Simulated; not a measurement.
**C10H12HfO2: single points with varied inputs**

How do the results and run time of C10H12HfO2 respond when the settings are drawn wide?

Program: an electronic-structure code, Gaussian basis. Level of theory: the settings change from run to run. These are calculated values, not measurements.

## (1) The geometry

An earlier PBE0-D4 in a triple-zeta def2 set relaxation fixed the geometry. Hf takes a core potential in def2 sets; no spin-orbit term is included.

25 atoms, charge 0, spin multiplicity 1.

Atoms are counted from 1 here; the program's logs count them from 0.

Bond lengths: O1–Hf2 1.990 Å, O1–H14 0.956 Å, Hf2–O3 1.990 Å, Hf2–C4 2.550 Å, Hf2–C5 2.557 Å, Hf2–C6 2.536 Å, Hf2–C7 2.543 Å, Hf2–C8 2.552 Å, Hf2–C9 2.557 Å, Hf2–C10 2.549 Å, Hf2–C11 2.552 Å, Hf2–C12 2.543 Å, Hf2–C13 2.536 Å, O3–H15 0.956 Å, C4–C5 1.407 Å, C4–C8 1.415 Å, C4–H16 1.080 Å, C5–C6 1.407 Å and more. Angles: Hf2–O1–H14 123.3°, O1–Hf2–O3 102.1°, O1–Hf2–C4 90.7°, O1–Hf2–C5 75.6°, O1–Hf2–C6 96.4°, O1–Hf2–C7 127.2°, O1–Hf2–C8 122.8°, O1–Hf2–C9 117.4°, O1–Hf2–C10 86.8°, O1–Hf2–C11 83.2°, O1–Hf2–C12 110.8°, O1–Hf2–C13 135.9°, O3–Hf2–C4 86.6°, O3–Hf2–C5 117.1°, O3–Hf2–C6 135.9°, O3–Hf2–C7 111.1°, O3–Hf2–C8 83.3°, O3–Hf2–C9 75.7° and more.

## (2) r2SCANh/ANO-RCC-VTZP

Options: charge -1, multiplicity 2, restricted open-shell orbitals.

Input file in.yaml:

```yaml
crystal:
  periodic: [false, false, false]
  atoms:
    - {symbol: O, position_ang: [-0.674321, -0.253223, -2.245132]}
    - {symbol: Hf, position_ang: [0.044971, -0.351292, -0.392545]}
    - {symbol: O, position_ang: [0.974228, -2.110648, -0.398012]}
    - {symbol: C, position_ang: [-2.028769, -1.618012, 0.379200]}
    - {symbol: C, position_ang: [-2.494663, -0.377211, -0.092361]}
    - {symbol: C, position_ang: [-1.993385, 0.629319, 0.753641]}
    - {symbol: C, position_ang: [-1.236504, 0.002591, 1.775336]}
    - {symbol: C, position_ang: [-1.258938, -1.383181, 1.542843]}
    - {symbol: C, position_ang: [2.511356, 0.234040, -0.056498]}
    - {symbol: C, position_ang: [2.140745, 0.783570, -1.297519]}
    - {symbol: C, position_ang: [1.208884, 1.820407, -1.056372]}
    - {symbol: C, position_ang: [0.992468, 1.895102, 0.330153]}
    - {symbol: C, position_ang: [1.792072, 0.902667, 0.951106]}
    - {symbol: H, position_ang: [-0.131757, -0.061814, -3.008889]}
    - {symbol: H, position_ang: [0.513811, -2.947551, -0.354322]}
    - {symbol: H, position_ang: [-2.223328, -2.578716, -0.074812]}
    - {symbol: H, position_ang: [-3.064557, -0.219256, -0.994296]}
    - {symbol: H, position_ang: [-2.171133, 1.689712, 0.651477]}
    - {symbol: H, position_ang: [-0.733823, 0.501565, 2.590097]}
    - {symbol: H, position_ang: [-0.751271, -2.132067, 2.132469]}
    - {symbol: H, position_ang: [3.167120, -0.609867, 0.088484]}
    - {symbol: H, position_ang: [2.503270, 0.462214, -2.263040]}
    - {symbol: H, position_ang: [0.723809, 2.427872, -1.805955]}
    - {symbol: H, position_ang: [0.335588, 2.588228, 0.833774]}
    - {symbol: H, position_ang: [1.854134, 0.705550, 2.011165]}
basis:
  gaussian: {orbitals: ANO-RCC-VTZP}
total_charge: -1
magnetization: {spin_polarized: false, initial_magnetization: 1}
hamiltonian: {xc: {name: r2SCANh}}
```

On the command line:

```bash
dft run in.yaml --threads 11 --pin off --events-out ev --progress --plain --max-ram 174080MiB --backend cuda --devices 0, --max-vram 75GiB
```

Log:

```text
Functional definition: r2SCANh
  name "r2SCANh"
  cite "Bursch, Neugebauer, Ehlert & Grimme, J. Chem. Phys. 156, 134105 (2022) doi:10.1063/5.0086040"
  cite "Furness, Kaplan, Ning, Perdew & Sun, J. Phys. Chem. Lett. 11, 8208 (2020) doi:10.1021/acs.jpclett.0c02405"
  cite "Furness, Kaplan, Ning, Perdew & Sun, J. Phys. Chem. Lett. 11, 9248 (2020) doi:10.1021/acs.jpclett.0c03077"
  parent r2scan
  parameter a = 0.1
  parameter k0 = 0.174
  parameter k1 = 0.065
  parameter a1 = 4.9479
  exchange = (1 - a)*r2scan_x(k0 = k0, k1 = k1, a1 = a1) + a*exact_x
  correlation = r2scan_c
4300 factors; their error is unknown
mean field evaluation 1: about -424992.2280 eV, gradient 1.2e2 eV
mean field evaluation 2: about -424893.6957 eV, gradient 2.9e2 eV
mean field evaluation 4: about -425017.9506 eV, gradient 3.3e1 eV
mean field evaluation 8: about -425020.3090 eV, gradient 1.8e0 eV
mean field evaluation 16: about -425020.5749 eV, gradient 2.3e-1 eV
mean field evaluation 32: about -425020.5750 eV, gradient 5.7e-5 eV
mean field evaluation 64: about -425020.5262 eV, gradient 1.3e0 eV
mean field evaluation 96: about -425020.3664 eV, gradient 1.1e-3 eV
mean field evaluation 128: about -424992.1840 eV, gradient 1.1e2 eV
mean field evaluation 160: about -425020.3475 eV, gradient 2.6e-1 eV
mean field -425020.57501134 eV, -15619.2180423738 hartree, gradient 5.7e-6 eV, S^2 0.750000; 12 other end points of the search recorded, 0 dependent functions left out
reference -425020.57506229 eV, -15619.2180442461 hartree; 81, 80 occupied and 551, 552 virtual orbitals, 4300 factors
Total energy: -425020.57506229 eV, -15619.2180442461 hartree
Relativity: scalar
```

It took 64 s on 1 × H100 with 11 threads of AMD EPYC 7R13, shared host; peak host memory 2.5 GiB.

## (3) r2SCAN50/def2-mTZVPP

This run has multiplicity 3, the search for lower states set to off.

Edit in.yaml of step 2 so:

```diff
@@ -29,5 +29,5 @@
 basis:
-  gaussian: {orbitals: ANO-RCC-VTZP}
-total_charge: -1
-magnetization: {spin_polarized: false, initial_magnetization: 1}
-hamiltonian: {xc: {name: r2SCANh}}
+  gaussian: {orbitals: def2-mTZVPP}
+magnetization: {spin_polarized: true, initial_magnetization: 2}
+hamiltonian: {xc: {name: r2SCAN50}}
+scf: {lower_state_search: off}
```

Same command.

Log, shortened:

```text
Functional definition: r2SCAN50
  name "r2SCAN50"
  cite "Bursch, Neugebauer, Ehlert & Grimme, J. Chem. Phys. 156, 134105 (2022) doi:10.1063/5.0086040"
  cite "Furness, Kaplan, Ning, Perdew & Sun, J. Phys. Chem. Lett. 11, 8208 (2020) doi:10.1021/acs.jpclett.0c02405"
  cite "Furness, Kaplan, Ning, Perdew & Sun, J. Phys. Chem. Lett. 11, 9248 (2020) doi:10.1021/acs.jpclett.0c03077"
  parent r2scan
[...]
3773 factors; their error is unknown
[...]
mean field -15957.47206555 eV, -586.4262820459 hartree, gradient 2.9e-6 eV, S^2 2.069259; 0 other end points of the search recorded, 0 dependent functions left out
reference -15957.47207574 eV, -586.4262824206 hartree; 51, 49 occupied and 283, 285 virtual orbitals, 3773 factors
Total energy: -15957.47207574 eV, -586.4262824206 hartree
Checks for a lower state left out: stability, starts, cluster_reference, orbital_swaps, neighbouring_geometries, increment
```

Wall time 6 s (1 × H100 with 11 threads of AMD EPYC 7R13, shared host).

⟨S²⟩ 2.069.

## (4) PBE/def2-mTZVPP

Options: finite nuclei.

Edit in.yaml of step 3 so:

```diff
@@ -29,5 +29,4 @@
 basis:
-  gaussian: {orbitals: def2-mTZVPP}
-magnetization: {spin_polarized: true, initial_magnetization: 2}
-hamiltonian: {xc: {name: r2SCAN50}}
-scf: {lower_state_search: off}
+  gaussian: {orbitals: def2-mTZVPP, nuclear_model: gaussian}
+hamiltonian: {xc: {name: PBE}}
+output: {forces: true}
```

Same command.

Log, shortened:

```text
Functional definition: PBE
  name "PBE"
  cite "Perdew, Burke & Ernzerhof, Phys. Rev. Lett. 77, 3865 (1996) doi:10.1103/PhysRevLett.77.3865"
  parent pbe
[...]
3166 factors; their error is unknown
[...]
mean field -15957.93127248 eV, -586.4431575895 hartree, gradient 4.0e-5 eV, S^2 0.000000; 0 other end points of the search recorded, 0 dependent functions left out
[...]
reference -15957.93132833 eV, -586.4431596418 hartree; 50, 50 occupied and 284, 284 virtual orbitals, 3166 factors
Total energy: -15957.93132833 eV, -586.4431596418 hartree
Atom 0 at    -0.674321    -0.253223    -2.245132 Å, force    -0.518282    -0.134596     0.030499 eV/Å
Atom 1 at     0.044971    -0.351292    -0.392545 Å, force    -0.028930     0.192853     0.216072 eV/Å
Atom 2 at     0.974228    -2.110648    -0.398012 Å, force     0.524984     0.106883    -0.065328 eV/Å
[...]
Atom 15 at    -2.223328    -2.578716    -0.074812 Å, force    -0.060619    -0.252326    -0.112170 eV/Å
Atom 16 at    -3.064557    -0.219256    -0.994296 Å, force    -0.164080     0.042681    -0.235115 eV/Å
Atom 17 at    -2.171133     1.689712     0.651477 Å, force    -0.051801     0.277622    -0.024103 eV/Å
Atom 18 at    -0.733823     0.501565     2.590097 Å, force     0.124232     0.130221     0.218461 eV/Å
Atom 19 at    -0.751271    -2.132067     2.132469 Å, force     0.126313    -0.199029     0.160178 eV/Å
Atom 20 at     3.167120    -0.609867     0.088484 Å, force     0.186831    -0.218307     0.041488 eV/Å
Atom 21 at     2.503270     0.462214    -2.263040 Å, force     0.103768    -0.075946    -0.251818 eV/Å
Atom 22 at     0.723809     2.427872    -1.805955 Å, force    -0.120971     0.165790    -0.197739 eV/Å
Atom 23 at     0.335588     2.588228     0.833774 Å, force    -0.165425     0.187066     0.132839 eV/Å
Atom 24 at     1.854134     0.705550     2.011165 Å, force     0.021305    -0.048268     0.278667 eV/Å
Dipole moment:    -0.013247     0.105265     0.118315 e Å
```

It took 5 s on 1 × H100 with 11 threads of AMD EPYC 7R13, shared host.

Largest force 0.617 eV/Å, dipole 0.76 D.

## (5) wB97X/def2-SVP

Edit in.yaml of step 4 so:

```diff
@@ -29,4 +29,3 @@
 basis:
-  gaussian: {orbitals: def2-mTZVPP, nuclear_model: gaussian}
-hamiltonian: {xc: {name: PBE}}
-output: {forces: true}
+  gaussian: {orbitals: def2-SVP}
+hamiltonian: {xc: {name: wB97X}}
```

On the command line:

```bash
dft run in.yaml --threads 11 --pin off --events-out ev --progress --plain --max-ram 174080MiB --backend cpu
```

Log, shortened:

```text
Functional definition: wB97X
  name "wB97X"
  cite "Chai & Head-Gordon, J. Chem. Phys. 128, 084106 (2008) doi:10.1063/1.2834918"
  cite "Becke, J. Chem. Phys. 107, 8554 (1997) doi:10.1063/1.475007"
[...]
  # The coefficients of nought are those of the uniform gas.
[...]
      + exact_x_lr(omega)
[...]
      + integral(e_c_pw_opposite_spin*poly(b97_u_opposite, 1, cos1, cos2, cos3, cos4))
2879 factors; their error is unknown
670 factors; integrals over basis functions are off by at most 5.2e-6 eV
[...]
mean field -15956.82665918 eV, -586.4025637991 hartree, gradient 5.5e-5 eV, S^2 0.000000; 0 other end points of the search recorded, 0 dependent functions left out
reference -15956.82658934 eV, -586.4025612328 hartree; 50, 50 occupied and 210, 210 virtual orbitals, 2879 factors
Total energy: -15956.82658934 eV, -586.4025612328 hartree
```

It took 7 s on 11 threads of AMD EPYC 7R13, shared host.

## (6) wB97M-V/x2c-TZVPPall

This run has atoms shaken by 0.08 Å, the search for lower states set to full.

Input file in.yaml:

```yaml
crystal:
  periodic: [false, false, false]
  atoms:
    - {symbol: O, position_ang: [-0.813429, -0.296837, -2.209775]}
    - {symbol: Hf, position_ang: [0.083575, -0.395922, -0.266541]}
    - {symbol: O, position_ang: [0.970968, -2.121086, -0.345501]}
    - {symbol: C, position_ang: [-2.013956, -1.609994, 0.331512]}
    - {symbol: C, position_ang: [-2.511521, -0.380287, -0.039973]}
    - {symbol: C, position_ang: [-1.914633, 0.662700, 0.693712]}
    - {symbol: C, position_ang: [-1.328319, 0.080178, 1.734848]}
    - {symbol: C, position_ang: [-1.194091, -1.475993, 1.521537]}
    - {symbol: C, position_ang: [2.443479, 0.280211, -0.107877]}
    - {symbol: C, position_ang: [2.108106, 0.777892, -1.358932]}
    - {symbol: C, position_ang: [1.193185, 1.890257, -1.026956]}
    - {symbol: C, position_ang: [1.042939, 1.840844, 0.402190]}
    - {symbol: C, position_ang: [1.734394, 0.908670, 0.999848]}
    - {symbol: H, position_ang: [-0.083117, -0.309083, -2.925925]}
    - {symbol: H, position_ang: [0.450502, -2.890927, -0.238656]}
    - {symbol: H, position_ang: [-2.185418, -2.623586, -0.070992]}
    - {symbol: H, position_ang: [-3.158867, -0.208031, -0.868156]}
    - {symbol: H, position_ang: [-2.216432, 1.672165, 0.588529]}
    - {symbol: H, position_ang: [-0.656568, 0.463737, 2.466436]}
    - {symbol: H, position_ang: [-0.803263, -2.208101, 2.078563]}
    - {symbol: H, position_ang: [3.200762, -0.446743, 0.062096]}
    - {symbol: H, position_ang: [2.512628, 0.491274, -2.222421]}
    - {symbol: H, position_ang: [0.767986, 2.434818, -1.872424]}
    - {symbol: H, position_ang: [0.378619, 2.487101, 0.758648]}
    - {symbol: H, position_ang: [1.783700, 0.624563, 2.027219]}
basis:
  gaussian: {orbitals: x2c-TZVPPall}
hamiltonian: {xc: {name: wB97M-V}}
scf: {lower_state_search: full}
output: {forces: true}
```

On the command line:

```bash
dft run in.yaml --threads 11 --pin off --events-out ev --progress --plain --max-ram 174080MiB --backend cuda --devices 0, --max-vram 75GiB
```

Log, shortened:

```text
Functional definition: wB97M-V
  name "wB97M-V"
  cite "Mardirossian & Head-Gordon, J. Chem. Phys. 144, 214110 (2016) doi:10.1063/1.4952647"
  cite "Becke, J. Chem. Phys. 107, 8554 (1997) doi:10.1063/1.475007"
  cite "Vydrov & Van Voorhis, J. Chem. Phys. 133, 244103 (2010) doi:10.1063/1.3521275"
  # Of w^i u^j: cxij and so on, Table III.
[...]
  gx(w, u) = 1 - cx + cx01*u + cx10*w
  gss(w, u) = css00 + css04*u^4 + css10*w + css20*w^2 + css43*w^4*u^3
  gos(w, u) = cos00 + cos10*w + (cos20 + cos21*u)*w^2 + (cos60 + cos61*u)*w^6
[...]
      + integral(e_c_pw_mod_opposite_spin*gos(b97_w_opposite, b97_u_opposite)) + vv10(b, c)
3708 factors; their error is unknown
800 factors; integrals over basis functions are off by at most 4.7e-6 eV
[...]
Atom 15 at    -2.185418    -2.623586    -0.070992 Å, force    -0.256009     1.005857    -0.192740 eV/Å
Atom 16 at    -3.158867    -0.208031    -0.868156 Å, force    -0.074631    -0.022056    -0.553972 eV/Å
Atom 17 at    -2.216432     1.672165     0.588529 Å, force     0.197654     0.794909    -0.127158 eV/Å
Atom 18 at    -0.656568     0.463737     2.466436 Å, force    -0.119491     0.848831     0.615374 eV/Å
Atom 19 at    -0.803263    -2.208101     2.078563 Å, force     1.557749    -2.253961     2.100026 eV/Å
Atom 20 at     3.200762    -0.446743     0.062096 Å, force     0.199271    -0.719037     0.006122 eV/Å
Atom 21 at     2.512628     0.491274    -2.222421 Å, force     1.292207    -0.999950    -3.328319 eV/Å
Atom 22 at     0.767986     2.434818    -1.872424 Å, force    -0.395498     0.290493     1.054408 eV/Å
Atom 23 at     0.378619     2.487101     0.758648 Å, force    -2.535281     2.519264     2.135672 eV/Å
Atom 24 at     1.783700     0.624563     2.027219 Å, force     0.185643     0.061377     0.337931 eV/Å
Dipole moment:     0.033776     0.097065     0.394620 e Å
```

Wall time 17 s (1 × H100 with 11 threads of AMD EPYC 7R13, shared host).

Largest force 8.587 eV/Å, dipole 1.96 D.

## (7) PBE0/def2-TZVPD

This run has atoms shaken by 0.08 Å, D3(BJ) dispersion.

Input file in.yaml:

```yaml
crystal:
  periodic: [false, false, false]
  atoms:
    - {symbol: O, position_ang: [-0.740901, -0.228807, -2.055948]}
    - {symbol: Hf, position_ang: [0.071813, -0.332844, -0.396784]}
    - {symbol: O, position_ang: [0.971067, -2.254943, -0.311361]}
    - {symbol: C, position_ang: [-2.108477, -1.523460, 0.314058]}
    - {symbol: C, position_ang: [-2.542090, -0.403370, 0.045587]}
    - {symbol: C, position_ang: [-1.913363, 0.560355, 0.682442]}
    - {symbol: C, position_ang: [-1.217338, 0.004294, 1.793104]}
    - {symbol: C, position_ang: [-1.181546, -1.305331, 1.602771]}
    - {symbol: C, position_ang: [2.516908, 0.381156, -0.006502]}
    - {symbol: C, position_ang: [2.065628, 0.678094, -1.296877]}
    - {symbol: C, position_ang: [1.283440, 1.896537, -1.148151]}
    - {symbol: C, position_ang: [1.077463, 1.791911, 0.363964]}
    - {symbol: C, position_ang: [1.757857, 0.844476, 1.067038]}
    - {symbol: H, position_ang: [-0.203785, -0.096490, -3.138622]}
    - {symbol: H, position_ang: [0.575631, -2.899177, -0.324375]}
    - {symbol: H, position_ang: [-2.198496, -2.670173, -0.291456]}
    - {symbol: H, position_ang: [-2.962896, -0.160108, -1.047462]}
    - {symbol: H, position_ang: [-2.190596, 1.818344, 0.652862]}
    - {symbol: H, position_ang: [-0.641403, 0.398106, 2.598442]}
    - {symbol: H, position_ang: [-0.791104, -2.117795, 2.060232]}
    - {symbol: H, position_ang: [3.210995, -0.543222, 0.092480]}
    - {symbol: H, position_ang: [2.570618, 0.481349, -2.400155]}
    - {symbol: H, position_ang: [0.726858, 2.333628, -1.751920]}
    - {symbol: H, position_ang: [0.352894, 2.753507, 0.844904]}
    - {symbol: H, position_ang: [1.891361, 0.620172, 1.988731]}
basis:
  gaussian: {orbitals: def2-TZVPD}
hamiltonian: {xc: {name: PBE0}, dispersion: d3bj}
```

The command is unchanged.

Log:

```text
Functional definition: PBE0
  name "PBE0"
  cite "Adamo & Barone, J. Chem. Phys. 110, 6158 (1999) doi:10.1063/1.478522"
  cite "Perdew, Burke & Ernzerhof, Phys. Rev. Lett. 77, 3865 (1996) doi:10.1103/PhysRevLett.77.3865"
  parent pbe
  parameter a = 0.25
  parameter kappa = 0.804
  parameter beta = 0.06672455060314922
  exchange = (1 - a)*pbe_x(kappa = kappa, mu = beta*pi^2/3) + a*exact_x
  correlation = pbe_c(beta = beta)
3159 factors; their error is unknown
mean field evaluation 1: about -15915.5338 eV, gradient 1.3e2 eV
mean field evaluation 2: about -15825.5491 eV, gradient 2.3e2 eV
mean field evaluation 4: about -15948.3974 eV, gradient 2.2e1 eV
mean field evaluation 8: about -15949.4110 eV, gradient 2.8e-1 eV
mean field evaluation 16: about -15949.4067 eV, gradient 2.4e-3 eV
mean field -15949.40665922 eV, -586.1298838304 hartree, gradient 6.9e-5 eV, S^2 0.000000; 0 other end points of the search recorded, 0 dependent functions left out
reference -15949.40672144 eV, -586.1298861166 hartree; 50, 50 occupied and 551, 551 virtual orbitals, 3159 factors
Total energy: -15950.17441771 eV, -586.1580984344 hartree
```

It took 6 s on 1 × H100 with 11 threads of AMD EPYC 7R13, shared host.

## (8) PBE-QIDH/def2-SVPD

Set apart from the defaults: charge -1, multiplicity 2, atoms shaken by 0.15 Å, a point charge of 0.50 e beside it, the search for lower states set to off.

Input file in.yaml:

```yaml
crystal:
  periodic: [false, false, false]
  atoms:
    - {symbol: O, position_ang: [-0.729032, -0.095256, -2.541933]}
    - {symbol: Hf, position_ang: [-0.041998, -0.405484, -0.450156]}
    - {symbol: O, position_ang: [1.062239, -2.293101, -0.366006]}
    - {symbol: C, position_ang: [-2.116117, -1.707718, 0.306023]}
    - {symbol: C, position_ang: [-2.531852, -0.522244, -0.337445]}
    - {symbol: C, position_ang: [-1.790717, 0.611256, 0.827560]}
    - {symbol: C, position_ang: [-1.395765, -0.008480, 1.608558]}
    - {symbol: C, position_ang: [-1.381956, -1.490895, 1.373268]}
    - {symbol: C, position_ang: [2.480019, 0.307471, -0.108863]}
    - {symbol: C, position_ang: [2.225208, 0.958889, -1.324222]}
    - {symbol: C, position_ang: [1.096266, 1.753048, -0.925216]}
    - {symbol: C, position_ang: [0.910122, 1.877293, 0.179932]}
    - {symbol: C, position_ang: [1.439742, 0.843929, 0.973173]}
    - {symbol: H, position_ang: [-0.185713, -0.120885, -2.704436]}
    - {symbol: H, position_ang: [0.549505, -2.943299, -0.541306]}
    - {symbol: H, position_ang: [-2.072226, -2.753930, -0.067840]}
    - {symbol: H, position_ang: [-3.026823, -0.055342, -1.095374]}
    - {symbol: H, position_ang: [-2.256817, 1.615326, 0.780658]}
    - {symbol: H, position_ang: [-0.622851, 0.221227, 2.339617]}
    - {symbol: H, position_ang: [-0.575600, -2.153306, 1.983361]}
    - {symbol: H, position_ang: [3.127308, -0.535115, 0.120240]}
    - {symbol: H, position_ang: [2.664758, 0.408183, -2.039533]}
    - {symbol: H, position_ang: [0.561330, 2.218470, -2.030883]}
    - {symbol: H, position_ang: [0.367185, 2.765915, 0.714296]}
    - {symbol: H, position_ang: [1.932670, 0.845818, 2.182388]}
basis:
  gaussian: {orbitals: def2-SVPD, point_charges: [{charge: 0.50, position_ang: [7.592, -0.745, -0.437]}]}
total_charge: -1
magnetization: {spin_polarized: true, initial_magnetization: 1}
hamiltonian: {xc: {name: PBE-QIDH}}
scf: {lower_state_search: off}
```

Same command.

Log, shortened:

```text
Functional definition: PBE-QIDH
  name "PBE-QIDH"
  cite "Brémond, Sancho-García, Pérez-Jiménez & Adamo, J. Chem. Phys. 141, 031101 (2014) doi:10.1063/1.4890314"
  cite "Perdew, Burke & Ernzerhof, Phys. Rev. Lett. 77, 3865 (1996) doi:10.1103/PhysRevLett.77.3865"
[...]
3730 factors; integrals over basis functions are off by at most 9.8e-4 eV
[...]
mean field -15887.24748800 eV, -583.8455764209 hartree, gradient 8.3e-6 eV, S^2 0.770482; 0 other end points of the search recorded, 0 dependent functions left out
12 core orbitals not correlated: weight in the atoms' cores, before any rotation towards them, 1.000 or more for the frozen orbitals, at most 0.000 for the correlated occupied ones
reference -15887.24751446 eV, -583.8455773934 hartree; 39, 38 occupied and 326, 327 virtual orbitals, 3730 factors
second order -65.58620453 eV of doubles, -0.00000000 eV of singles
Total energy: -15909.10958264 eV, -584.6489935802 hartree
Checks for a lower state left out: stability, starts, cluster_reference, orbital_swaps, neighbouring_geometries, increment
```

Run time: 7 s. Hardware: 1 × H100 with 11 threads of AMD EPYC 7R13, shared host; peak host memory 2.7 GiB.

⟨S²⟩ 0.770.

(Continued in part 2 of 2.)
